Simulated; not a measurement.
# AlGa2H (singlet): wave-function methods side by side at a displaced geometry (v1), cc-pVDZ

How much of the correlation energy of AlGa2H (singlet) does each wave-function method recover here?

Method: cc-pVDZ, core rule «outside noble gas», up to 33 orbitals frozen; program: unnamed code, Gaussian basis.

Plan: UHF; CCSD(T) on RHF; CCSD(T) on UHF; BCCD(T) on RHF; CISD; CCSDT(Q) on RHF; CCSDT(Q) on UHF; CASSCF and MRCISD+Q, 8 electrons in 8 orbitals; CASSCF and NEVPT2, 8 electrons in 8 orbitals.

30 further runs of the same task are left out: 15 that didn't finish, 15 set aside as unsound or not needed. Runs told in other sessions of the task aren't counted.

### 1 The system

The geometry is a PBE0/def2-TZVP stationary point (not a proven minimum) with its atoms shifted at random (size 0.040 Å). No spin-orbit coupling is included. The filled d shell of Ga may be among the frozen orbitals whatever the setting's name suggests.

4 atoms, charge 0, spin multiplicity 1.

Atoms are counted from 1 here; the program's logs count them from 0.

Bond lengths: Al1–Ga2 2.659 Å, Al1–H4 1.941 Å, Ga2–H4 1.817 Å. Angles: Ga2–Al1–H4 43.1°, Al1–Ga2–H4 46.9°, Al1–H4–Ga2 90.0°.

Geometry (Å):

```csv
atom,x (Å),y (Å),z (Å)
Al1,-0.01894,0.58937,3.16069
Ga2,-0.01978,-0.52167,0.74522
Ga3,0.02819,0.27622,-1.98743
H4,-0.07459,1.20136,1.31986
```

In the tables R marks a restricted determinant and U an unrestricted one; 'frontier' is the active space of 8 electrons in 8 orbitals; energies count from the table's Hartree-Fock row.

### 2 UHF

Contents of in.yaml:

```yaml
crystal:
  periodic: [false, false, false]
  atoms:
    - {symbol: Al, position_ang: [-0.018944, 0.589373, 3.160688]}
    - {symbol: Ga, position_ang: [-0.019777, -0.521667, 0.745219]}
    - {symbol: Ga, position_ang: [0.028187, 0.276223, -1.987428]}
    - {symbol: H, position_ang: [-0.074590, 1.201357, 1.319858]}
basis:
  gaussian: {orbitals: cc-pVDZ}
magnetization: {spin_polarized: true, initial_magnetization: 0}
hamiltonian: {xc: hf}
output: {orbitals: {seedname: orbitals}}
```

The run is started by

```
$ dft run in.yaml --threads 1 --pin off --events-out ev --progress --plain --max-ram 2393MiB
```

Log:

```text
Functional definition: HF
  name "HF"
  cite "Fock, Z. Phys. 61, 126 (1930) doi:10.1007/BF01340294"
  parent pbe
  exchange = exact_x
  correlation = 0
872 factors; integrals over basis functions are off by at most 1.1e-3 eV
mean field evaluation 1: about -111261.1022 eV, gradient 7.8e0 eV
mean field evaluation 2: about -111261.1066 eV, gradient 7.8e0 eV
mean field evaluation 4: about -111262.2369 eV, gradient 1.1e0 eV
mean field evaluation 8: about -111262.3312 eV, gradient 4.3e-1 eV
mean field evaluation 16: about -111263.7612 eV, gradient 6.9e-3 eV
mean field evaluation 32: about -111263.5817 eV, gradient 3.5e0 eV
mean field evaluation 64: about -111263.2009 eV, gradient 9.9e-1 eV
mean field evaluation 96: about -111263.9300 eV, gradient 1.0e0 eV
mean field evaluation 128: about -111264.0943 eV, gradient 1.1e-1 eV
mean field evaluation 160: about -111259.5707 eV, gradient 1.0e1 eV
mean field evaluation 192: about -111261.6853 eV, gradient 4.6e0 eV
mean field evaluation 224: about -111262.9485 eV, gradient 5.9e-1 eV
mean field evaluation 256: about -111263.9862 eV, gradient 8.6e-1 eV
mean field evaluation 288: about -111262.3595 eV, gradient 5.0e-1 eV
mean field -111264.09715396 eV, -4088.8801528944 hartree, gradient 9.8e-6 eV, S^2 1.088302; 6 other end points of the search recorded, 0 dependent functions left out
reference -111264.09715396 eV, -4088.8801528944 hartree; 38, 38 occupied and 39, 39 virtual orbitals, 872 factors
Total energy: -111264.09715396 eV, -4088.8801528944 hartree
```

It took 23 s on 1 thread of Arm Neoverse V1, shared host.

From the report: ⟨S²⟩ of the determinant 1.088 (pure singlet: 0.00). The determinant of HF (⟨S²⟩ 1.09) is far from a pure spin state, so its energy mixes those of several spin states; that is harmless only where they are near-degenerate.

The unrestricted solution breaks the spin symmetry, so the restricted determinant is unstable here.

### 3 CCSD(T) on RHF

Changes to in.yaml since step 2:

```diff
@@ -9,4 +9,3 @@
   gaussian: {orbitals: cc-pVDZ}
-magnetization: {spin_polarized: true, initial_magnetization: 0}
-hamiltonian: {xc: hf}
-output: {orbitals: {seedname: orbitals}}
+magnetization: {spin_polarized: false}
+correlation: {method: ccsd_t, electrons: outside_noble_gas}
```

The command is unchanged.

Log, cut to the lines that bear on the results:

```text
Functional definition: HF
  name "HF"
  cite "Fock, Z. Phys. 61, 126 (1930) doi:10.1007/BF01340294"
  parent pbe
[...]
872 factors; integrals over basis functions are off by at most 1.1e-3 eV
[...]
mean field -111263.75922156 eV, -4088.8677341076 hartree, gradient 1.9e-6 eV, S^2 0.000000; 8 other end points of the search recorded, 0 dependent functions left out; unrestricted orbitals would lower it
determinant -111263.75922156 eV, -4088.8677341076 hartree, with singles and doubles -111269.06973427 eV, -4089.0628918501 hartree
determinant -111262.28706372 eV, -4088.8136333049 hartree, with singles and doubles -111268.21608694 eV, -4089.0315208894 hartree
determinant -111260.29639531 eV, -4088.7404775901 hartree, with singles and doubles -111265.99374408 eV, -4088.9498512957 hartree
33 core orbitals not correlated: weight in the atoms' cores, before any rotation towards them, 0.999 or more for the frozen orbitals, at most 0.001 for the correlated occupied ones
reference -111263.75922156 eV, -4088.8677341076 hartree; 5, 5 occupied and 39, 39 virtual orbitals, 872 factors
second order -4.04936204 eV of doubles, -0.00000000 eV of singles
cycle   1  -5.31038189 eV  change    1.3e-4 eV  update   1.7e-3
[...]
cycle  13  -5.31033920 eV  change    9.3e-6 eV  update   1.1e-5
perturbative correction -0.20865192 eV, -0.0076678166 hartree
Total energy: -111269.27821268 eV, -4089.0705532902 hartree
```

Wall time 13 s (1 thread of Arm Neoverse V1, shared host).

From the report: correlation -5.5190 eV; T1 0.020; largest double amplitude 0.09.

### 4 CCSD(T) on UHF

Changes to in.yaml since step 3:

```diff
@@ -9,3 +9,3 @@
   gaussian: {orbitals: cc-pVDZ}
-magnetization: {spin_polarized: false}
+magnetization: {spin_polarized: true, initial_magnetization: 0}
 correlation: {method: ccsd_t, electrons: outside_noble_gas}
```

Launched as before.

Log, cut to the lines that bear on the results:

```text
Functional definition: HF
  name "HF"
  cite "Fock, Z. Phys. 61, 126 (1930) doi:10.1007/BF01340294"
  parent pbe
[...]
872 factors; integrals over basis functions are off by at most 1.1e-3 eV
[...]
mean field -111264.09715396 eV, -4088.8801528944 hartree, gradient 2.2e-6 eV, S^2 1.088304; 15 other end points of the search recorded, 0 dependent functions left out
determinant -111264.09715396 eV, -4088.8801528944 hartree, with singles and doubles -111269.06415643 eV, -4089.0626868683 hartree
determinant -111263.91046372 eV, -4088.8732921545 hartree, with singles and doubles -111268.93908367 eV, -4089.0580905292 hartree
determinant -111263.29727149 eV, -4088.8507577555 hartree, with singles and doubles -111268.16788155 eV, -4089.0297493741 hartree
determinant -111264.09715396 eV, -4088.8801528944 hartree, with singles and doubles -111269.08671346 eV, -4089.0635158238 hartree
determinant -111263.91046372 eV, -4088.8732921545 hartree, with singles and doubles -111268.94016035 eV, -4089.0581300963 hartree
determinant -111263.80800995 eV, -4088.8695270480 hartree, with singles and doubles -111269.01827500 eV, -4089.0610007570 hartree
determinant -111262.28706372 eV, -4088.8136333049 hartree, with singles and doubles -111268.21579519 eV, -4089.0315101679 hartree
33 core orbitals not correlated: weight in the atoms' cores, before any rotation towards them, 0.999 or more for the frozen orbitals, at most 0.001 for the correlated occupied ones
reference -111264.09715396 eV, -4088.8801528944 hartree; 5, 5 occupied and 39, 39 virtual orbitals, 872 factors
second order -3.65641924 eV of doubles, -0.00000000 eV of singles
cycle   1  -4.98955923 eV  change    2.7e-7 eV  update   4.0e-6
perturbative correction -0.21335713 eV, -0.0078407300 hartree
Total energy: -111269.30007032 eV, -4089.0713565439 hartree
```

Wall time 84 s (1 thread of Arm Neoverse V1, shared host).

From the report: ⟨S²⟩ of the determinant 1.088 (pure singlet: 0.00); correlation -5.2029 eV; T1 0.086; largest double amplitude 0.05. The determinant of CCSD(T) (⟨S²⟩ 1.09) is far from a pure spin state, so its energy mixes those of several spin states; high orders of coupled cluster remove much of that, low ones don't.

### 5 BCCD(T) on RHF

Changes to in.yaml since step 4:

```diff
@@ -9,3 +9,3 @@
   gaussian: {orbitals: cc-pVDZ}
-magnetization: {spin_polarized: true, initial_magnetization: 0}
-correlation: {method: ccsd_t, electrons: outside_noble_gas}
+magnetization: {spin_polarized: false}
+correlation: {method: bccd_t, electrons: outside_noble_gas}
```

The command is unchanged.

Log, cut to the lines that bear on the results:

```text
Functional definition: HF
  name "HF"
  cite "Fock, Z. Phys. 61, 126 (1930) doi:10.1007/BF01340294"
  parent pbe
[...]
872 factors; integrals over basis functions are off by at most 1.1e-3 eV
[...]
mean field -111263.75922156 eV, -4088.8677341076 hartree, gradient 1.9e-6 eV, S^2 0.000000; 8 other end points of the search recorded, 0 dependent functions left out; unrestricted orbitals would lower it
determinant -111263.75922156 eV, -4088.8677341076 hartree, with singles and doubles -111269.06973427 eV, -4089.0628918501 hartree
determinant -111262.28706372 eV, -4088.8136333049 hartree, with singles and doubles -111268.21608694 eV, -4089.0315208894 hartree
determinant -111260.29639531 eV, -4088.7404775901 hartree, with singles and doubles -111265.99374408 eV, -4088.9498512957 hartree
33 core orbitals not correlated: weight in the atoms' cores, before any rotation towards them, 0.999 or more for the frozen orbitals, at most 0.001 for the correlated occupied ones
reference -111263.75922156 eV, -4088.8677341076 hartree; 5, 5 occupied and 39, 39 virtual orbitals, 872 factors
second order -4.04936204 eV of doubles, -0.00000000 eV of singles
cycle   1  -5.30500370 eV  change    5.5e-3 eV  update   5.3e-3
[...]
cycle  15  -5.30273975 eV  change    3.9e-6 eV  update   8.4e-6
perturbative correction -0.21764766 eV, -0.0079984040 hartree
Total energy: -111269.27960897 eV, -4089.0706046030 hartree
```

Wall time 14 s (1 thread of Arm Neoverse V1, shared host).

From the report: correlation -5.5204 eV; largest double amplitude 0.09.

### 6 CISD

Changes to in.yaml since step 5:

```diff
@@ -9,3 +9,2 @@
   gaussian: {orbitals: cc-pVDZ}
-magnetization: {spin_polarized: false}
-correlation: {method: bccd_t, electrons: outside_noble_gas}
+correlation: {active_space: {ras: {orbitals: [5, 0, 39], electrons: 10, max_holes: 2, max_particles: 2}, fixed_orbitals: true}}
```

Launched as before.

Log:

```text
Functional definition: HF
  name "HF"
  cite "Fock, Z. Phys. 61, 126 (1930) doi:10.1007/BF01340294"
  parent pbe
  exchange = exact_x
  correlation = 0
872 factors; integrals over basis functions are off by at most 1.1e-3 eV
mean field evaluation 1: about -111261.1022 eV, gradient 1.1e1 eV
mean field evaluation 2: about -111261.1066 eV, gradient 1.1e1 eV
mean field evaluation 4: about -111262.2372 eV, gradient 1.6e0 eV
mean field evaluation 8: about -111262.3311 eV, gradient 6.1e-1 eV
mean field evaluation 16: about -111263.7592 eV, gradient 2.5e-2 eV
mean field evaluation 32: about -111263.7098 eV, gradient 1.4e0 eV
mean field -111263.75922156 eV, -4088.8677341076 hartree, gradient 1.9e-6 eV, S^2 0.000000; 5 other end points of the search recorded, 0 dependent functions left out
reference -111263.75922156 eV, -4088.8677341076 hartree; 38, 38 occupied and 39, 39 virtual orbitals, 872 factors
state -111268.43897616 eV, -4089.0397119173 hartree
Total energy: -111268.43897616 eV, -4089.0397119173 hartree
```

It took 5.5 s on 1 thread of Arm Neoverse V1, shared host.

From the report: 53,236 determinants.

### 7 CCSDT(Q) on RHF

Changes to in.yaml since step 6:

```diff
@@ -9,2 +9,3 @@
   gaussian: {orbitals: cc-pVDZ}
-correlation: {active_space: {ras: {orbitals: [5, 0, 39], electrons: 10, max_holes: 2, max_particles: 2}, fixed_orbitals: true}}
+magnetization: {spin_polarized: false}
+correlation: {method: ccsdt_q, electrons: outside_noble_gas}
```

Launched as before.

Log, cut to the lines that bear on the results:

```text
Functional definition: HF
  name "HF"
  cite "Fock, Z. Phys. 61, 126 (1930) doi:10.1007/BF01340294"
  parent pbe
[...]
1531 factors; integrals over basis functions are off by at most 1.7e-7 eV
[...]
mean field -111263.75929021 eV, -4088.8677366305 hartree, gradient 3.0e-6 eV, S^2 0.000000; 8 other end points of the search recorded, 0 dependent functions left out; unrestricted orbitals would lower it
determinant -111263.75929021 eV, -4088.8677366305 hartree, with singles and doubles -111269.06981727 eV, -4089.0628949004 hartree
determinant -111262.28713496 eV, -4088.8136359231 hartree, with singles and doubles -111268.21617364 eV, -4089.0315240756 hartree
determinant -111260.29645672 eV, -4088.7404798467 hartree, with singles and doubles -111265.99381550 eV, -4088.9498539202 hartree
33 core orbitals not correlated: weight in the atoms' cores, before any rotation towards them, 0.999 or more for the frozen orbitals, at most 0.001 for the correlated occupied ones
reference -111263.75929021 eV, -4088.8677366305 hartree; 5, 5 occupied and 39, 39 virtual orbitals, 1531 factors
second order -4.04940783 eV of doubles, -0.00000000 eV of singles
cycle   1  -4.87650285 eV  change   -8.3e-1 eV  update   1.1e-1
[...]
cycle  37  -5.56765212 eV  change    1.6e-8 eV  update   1.0e-6
perturbative correction -0.01880476 eV, -0.0006910623 hartree
Total energy: -111269.34574710 eV, -4089.0730351344 hartree
```

Run time: 47 s. Hardware: 1 thread of Arm Neoverse V1, shared host; peak memory 0.31 GiB.

From the report: correlation -5.5865 eV; T1 0.023; largest double amplitude 0.11.

### 8 CCSDT(Q) on UHF

Changes to in.yaml since step 7:

```diff
@@ -9,3 +9,3 @@
   gaussian: {orbitals: cc-pVDZ}
-magnetization: {spin_polarized: false}
+magnetization: {spin_polarized: true, initial_magnetization: 0}
 correlation: {method: ccsdt_q, electrons: outside_noble_gas}
```

Launched as before.

Log, cut to the lines that bear on the results:

```text
Functional definition: HF
  name "HF"
  cite "Fock, Z. Phys. 61, 126 (1930) doi:10.1007/BF01340294"
  parent pbe
[...]
1531 factors; integrals over basis functions are off by at most 1.7e-7 eV
[...]
mean field -111264.09723014 eV, -4088.8801556936 hartree, gradient 2.6e-6 eV, S^2 1.088311; 15 other end points of the search recorded, 0 dependent functions left out
determinant -111264.09723014 eV, -4088.8801556936 hartree, with singles and doubles -111269.06424219 eV, -4089.0626900201 hartree
determinant -111263.91054150 eV, -4088.8732950127 hartree, with singles and doubles -111268.93917117 eV, -4089.0580937448 hartree
determinant -111263.29734731 eV, -4088.8507605420 hartree, with singles and doubles -111268.16796892 eV, -4089.0297525849 hartree
determinant -111264.09723014 eV, -4088.8801556936 hartree, with singles and doubles -111269.08679855 eV, -4089.0635189508 hartree
determinant -111263.91054150 eV, -4088.8732950127 hartree, with singles and doubles -111268.94024803 eV, -4089.0581333187 hartree
determinant -111263.80808218 eV, -4088.8695297024 hartree, with singles and doubles -111269.01835489 eV, -4089.0610036928 hartree
determinant -111262.28713496 eV, -4088.8136359230 hartree, with singles and doubles -111268.21588303 eV, -4089.0315133956 hartree
33 core orbitals not correlated: weight in the atoms' cores, before any rotation towards them, 0.999 or more for the frozen orbitals, at most 0.001 for the correlated occupied ones
reference -111264.09723014 eV, -4088.8801556936 hartree; 5, 5 occupied and 39, 39 virtual orbitals, 1531 factors
second order -3.65644779 eV of doubles, -0.00000000 eV of singles
cycle   1  -4.43492240 eV  change   -7.8e-1 eV  update   1.2e-1
[...]
cycle  45  -5.26817156 eV  change   -3.8e-7 eV  update   1.2e-6
perturbative correction -0.02147453 eV, -0.0007891745 hartree
Total energy: -111269.38687623 eV, -4089.0745466020 hartree
```

It took 4.3 min on 1 thread of Arm Neoverse V1, shared host; peak memory 0.52 GiB.

From the report: ⟨S²⟩ of the determinant 1.088 (pure singlet: 0.00); correlation -5.2896 eV; T1 0.058; largest double amplitude 0.12. The determinant of CCSDT(Q) (⟨S²⟩ 1.09) is far from a pure spin state, so its energy mixes those of several spin states; high orders of coupled cluster remove much of that, low ones don't.

### 9 CASSCF and MRCISD+Q, 8 electrons in 8 orbitals

Changes to in.yaml since step 8:

```diff
@@ -9,3 +9,2 @@
   gaussian: {orbitals: cc-pVDZ}
-magnetization: {spin_polarized: true, initial_magnetization: 0}
-correlation: {method: ccsdt_q, electrons: outside_noble_gas}
+correlation: {method: fic_mrcisd_q, electrons: outside_noble_gas, active_space: {window: {electrons: 8, orbitals: 8}}}
```

Same command.

Log, cut to the lines that bear on the results:

```text
Functional definition: HF
  name "HF"
  cite "Fock, Z. Phys. 61, 126 (1930) doi:10.1007/BF01340294"
  parent pbe
[...]
872 factors; integrals over basis functions are off by at most 1.1e-3 eV
[...]
mean field -111263.75922156 eV, -4088.8677341076 hartree, gradient 1.9e-6 eV, S^2 0.000000; 5 other end points of the search recorded, 0 dependent functions left out; unrestricted orbitals would lower it
reference -111263.75922156 eV, -4088.8677341076 hartree; 38, 38 occupied and 39, 39 virtual orbitals, 872 factors
state -111265.29958597 eV, -4088.9243414557 hartree
contracted CI cycle   1: correlation 0.00000000 eV, 0.0000000000 hartree, residual 1.10e1 eV
contracted CI cycle   2: correlation -3.33164664 eV, -0.1224357558 hartree, residual 2.61e0 eV
contracted CI cycle   3: correlation -3.53041879 eV, -0.1297404974 hartree, residual 8.09e-1 eV
[...]
contracted CI cycle   4: correlation -3.55380141 eV, -0.1305997930 hartree, residual 2.72e-1 eV
contracted CI cycle   5: correlation -3.55624096 eV, -0.1306894447 hartree, residual 1.09e-1 eV
contracted CI cycle   6: correlation -3.55662609 eV, -0.1307035979 hartree, residual 5.06e-2 eV
contracted CI cycle   7: correlation -3.55671126 eV, -0.1307067281 hartree, residual 2.61e-2 eV
contracted CI cycle   8: correlation -3.55673646 eV, -0.1307076540 hartree, residual 1.32e-2 eV
contracted CI cycle   9: correlation -3.55674291 eV, -0.1307078911 hartree, residual 6.34e-3 eV
contracted CI cycle  10: correlation -3.55674431 eV, -0.1307079425 hartree, residual 2.86e-3 eV
contracted CI cycle  11: correlation -3.55674458 eV, -0.1307079523 hartree, residual 1.27e-3 eV
state -111265.26641496 eV, -4088.9231224434 hartree; corrected -111269.27314255 eV, -4089.0703669664 hartree
state -111265.29958597 eV, -4088.9243414557 hartree; corrected -111269.31797355 eV, -4089.0720144756 hartree
Total energy: -111269.31797355 eV, -4089.0720144756 hartree
```

It took 50 s on 1 thread of Arm Neoverse V1, shared host; peak memory 0.33 GiB.

From the report: 4,900 determinants; active occupations 1.99, 1.97, 1.95, 1.89, 0.07, 0.06, 0.04, 0.03.

### 10 CASSCF and NEVPT2, 8 electrons in 8 orbitals

Changes to in.yaml since step 9:

```diff
@@ -9,2 +9,2 @@
   gaussian: {orbitals: cc-pVDZ}
-correlation: {method: fic_mrcisd_q, electrons: outside_noble_gas, active_space: {window: {electrons: 8, orbitals: 8}}}
+correlation: {method: sc_nevpt2, electrons: outside_noble_gas, active_space: {window: {electrons: 8, orbitals: 8}}}
```

Same command.

Log, cut to the lines that bear on the results:

```text
Functional definition: HF
  name "HF"
  cite "Fock, Z. Phys. 61, 126 (1930) doi:10.1007/BF01340294"
  parent pbe
[...]
872 factors; integrals over basis functions are off by at most 1.1e-3 eV
[...]
mean field -111263.75922156 eV, -4088.8677341076 hartree, gradient 1.9e-6 eV, S^2 0.000000; 5 other end points of the search recorded, 0 dependent functions left out; unrestricted orbitals would lower it
reference -111263.75922156 eV, -4088.8677341076 hartree; 38, 38 occupied and 39, 39 virtual orbitals, 872 factors
state -111265.29958597 eV, -4088.9243414557 hartree
state -111265.29958597 eV, -4088.9243414557 hartree; corrected -111268.01574328 eV, -4089.0241583955 hartree
state -111265.26641496 eV, -4088.9231224434 hartree
state -111265.26641496 eV, -4088.9231224434 hartree; corrected -111268.00294612 eV, -4089.0236881088 hartree
state -111265.29958597 eV, -4088.9243414557 hartree; corrected -111268.01574328 eV, -4089.0241583955 hartree
Total energy: -111268.01574328 eV, -4089.0241583955 hartree
```

Run time: 44 s. Hardware: 1 thread of Arm Neoverse V1, shared host; peak memory 0.29 GiB.

From the report: 4,900 determinants; active occupations 1.99, 1.97, 1.95, 1.89, 0.07, 0.06, 0.04, 0.03.

### 11 Misses and costs

No level here is safe as a reference; RCCSDT(Q) serves as a yardstick only. Rows without a time are mean-field rows or come out of runs for another level: lower rungs of the coupled-cluster runs, CASSCF and MRCISD of the multireference runs, or the Hartree-Fock search.

Differences are taken before rounding.

```csv
method,energy from the lowest RHF (meV),from RCCSDT(Q) (meV),time
RHF,0.0,+5586.5,
UHF,-337.9,+5248.6,
RMP2,-4049.4,+1537.2,
UMP2,-3994.4,+1592.2,
CISD,-4679.8,+906.8,5.5 s
RCCSD,-5310.3,+276.2,
UCCSD,-5327.5,+259.0,
RCCSD(T),-5519.0,+67.5,13 s
UCCSD(T),-5540.8,+45.7,84 s
BCCD(T),-5520.4,+66.1,14 s
RCCSDT,-5567.7,+18.8,
UCCSDT,-5606.2,-19.7,
RCCSDT(Q),-5586.5,0,47 s
UCCSDT(Q),-5627.7,-41.1,4.3 min
CASSCF frontier,-1540.4,+4046.2,
NEVPT2 frontier,-4256.5,+1330.0,44 s
MRCISD frontier,-5095.0,+491.5,
MRCISD+Q frontier,-5558.8,+27.8,50 s
```

Among the levels timed on like hardware and quicker than the yardstick, those that no quicker one beats, quickest first: CISD (5.5 s, +906.8 meV); RCCSD(T) (13 s, +67.5 meV); BCCD(T) (14 s, +66.1 meV).

### 12 Outcome

```
                        quantity        value
   RCCSDT(Q) from the RHF energy   -5.5865 eV
             RMP2 from RCCSDT(Q)  +1537.2 meV
             UMP2 from RCCSDT(Q)  +1592.2 meV
            RCCSD from RCCSDT(Q)   +276.2 meV
         RCCSD(T) from RCCSDT(Q)    +67.5 meV
         UCCSD(T) from RCCSDT(Q)    +45.7 meV
        UCCSDT(Q) from RCCSDT(Q)    -41.1 meV
  NEVPT2 frontier from RCCSDT(Q)  +1330.0 meV
MRCISD+Q frontier from RCCSDT(Q)    +27.8 meV
                   T1 diagnostic        0.020
```

In words: RCCSD(T) misses by +67.5 meV, 1.2 % of the correlation energy. CCSD(T) misses by +67.5 meV on the restricted determinant and by +45.7 meV on the unrestricted one; the two need not hold the same state or core. Warnings: restricted reference is unstable; spin contamination; large T1 diagnostic.
